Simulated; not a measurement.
**Ionisation of He: one atom, several choices of functional**

How much does the choice of functional matter for taking an electron from He? Both He ([He]) and He⁺ (1s1) are run for each choice.

Program: a radial shooting solver on a logarithmic mesh, Libxc functionals. Level of theory: non-relativistic Kohn-Sham, spin-polarised, spherical densities, point nucleus; open shells are filled with parallel spins first. These are calculated values, not measurements, unless marked.

2 further runs of the same task are left out: 2 that didn't finish.

### 1 The system

```
element       : helium (Z = 2)
charge        : 0
electrons     : 2
configuration : [He]
ion           : He⁺, 1s1
choices       : RPBE; BLYP; OLYP; PBEsol; r2SCAN; PBE
```

The outer shells:

He
```
1s [↑↓]
```

He⁺
```
1s [↑ ]
```

### 2 RPBE: He

Settings of this run:

```text
Z 2
configuration [He]
relativity non-relativistic
functional rpbe,pbe
spin polarised
nucleus point
```

### 3 RPBE: He⁺

Settings of this run:

```text
Z 2
configuration 1s1
relativity non-relativistic
functional rpbe,pbe
spin polarised
nucleus point
```

### 4 BLYP: He

Settings of this run:

```text
Z 2
configuration [He]
relativity non-relativistic
functional b88,lyp
spin polarised
nucleus point
```

### 5 BLYP: He⁺

Settings of this run:

```text
Z 2
configuration 1s1
relativity non-relativistic
functional b88,lyp
spin polarised
nucleus point
```

### 6 OLYP: He

Settings of this run:

```text
Z 2
configuration [He]
relativity non-relativistic
functional optx,lyp
spin polarised
nucleus point
```

### 7 OLYP: He⁺

Settings of this run:

```text
Z 2
configuration 1s1
relativity non-relativistic
functional optx,lyp
spin polarised
nucleus point
```

### 8 PBEsol: He

Settings of this run:

```text
Z 2
configuration [He]
relativity non-relativistic
functional pbe_sol,pbe_sol
spin polarised
nucleus point
```

### 9 PBEsol: He⁺

Settings of this run:

```text
Z 2
configuration 1s1
relativity non-relativistic
functional pbe_sol,pbe_sol
spin polarised
nucleus point
```

### 10 r2SCAN: He

Settings of this run:

```text
Z 2
configuration [He]
relativity non-relativistic
functional r2scan,r2scan
spin polarised
nucleus point
```

### 11 r2SCAN: He⁺

Settings of this run:

```text
Z 2
configuration 1s1
relativity non-relativistic
functional r2scan,r2scan
spin polarised
nucleus point
```

### 12 PBE: He

Settings of this run:

```text
Z 2
configuration [He]
relativity non-relativistic
functional pbe,pbe
spin polarised
nucleus point
```

### 13 PBE: He⁺

Settings of this run:

```text
Z 2
configuration 1s1
relativity non-relativistic
functional pbe,pbe
spin polarised
nucleus point
```

Q: Predict the outcome of this session. Wanted: for each run, functional; E(He); Δ-SCF; −ε(HOMO); <r> HOMO; error.

The runs gave:

| functional | E(He) (hartree) | Δ-SCF (eV) | −ε(HOMO) (eV) | <r> HOMO (bohr) | error (eV) |
| --- | --- | --- | --- | --- | --- |
| RPBE | -2.91074 | 24.665 | 15.825 | 0.9437 | +0.08 |
| BLYP | -2.90707 | 24.815 | 15.915 | 0.9456 | +0.23 |
| OLYP | -2.90762 | 24.787 | 15.815 | 0.9446 | +0.20 |
| PBEsol | -2.85772 | 24.168 | 15.499 | 0.9513 | -0.42 |
| r2SCAN | -2.90496 | 24.621 | 16.537 | 0.9359 | +0.03 |
| PBE | -2.89293 | 24.467 | 15.763 | 0.9459 | -0.12 |

In words: The NIST Atomic Spectra Database lists 24.587 eV (measured). The smallest miss is that of r2SCAN (+0.03 eV), the largest that of PBEsol (-0.42 eV). The ionisation energies span 0.65 eV, the total energies of He 1.44 eV: most of the change in the total cancels in the difference.

**Sources of the measured values.**

From NIST Atomic Spectra Database: ionisation energy of He 24.5874 eV.

Cost: 12 timed runs behind this took 0.04 to 0.06 s of wall time each (median 0.06 s), on one thread (processor not recorded).
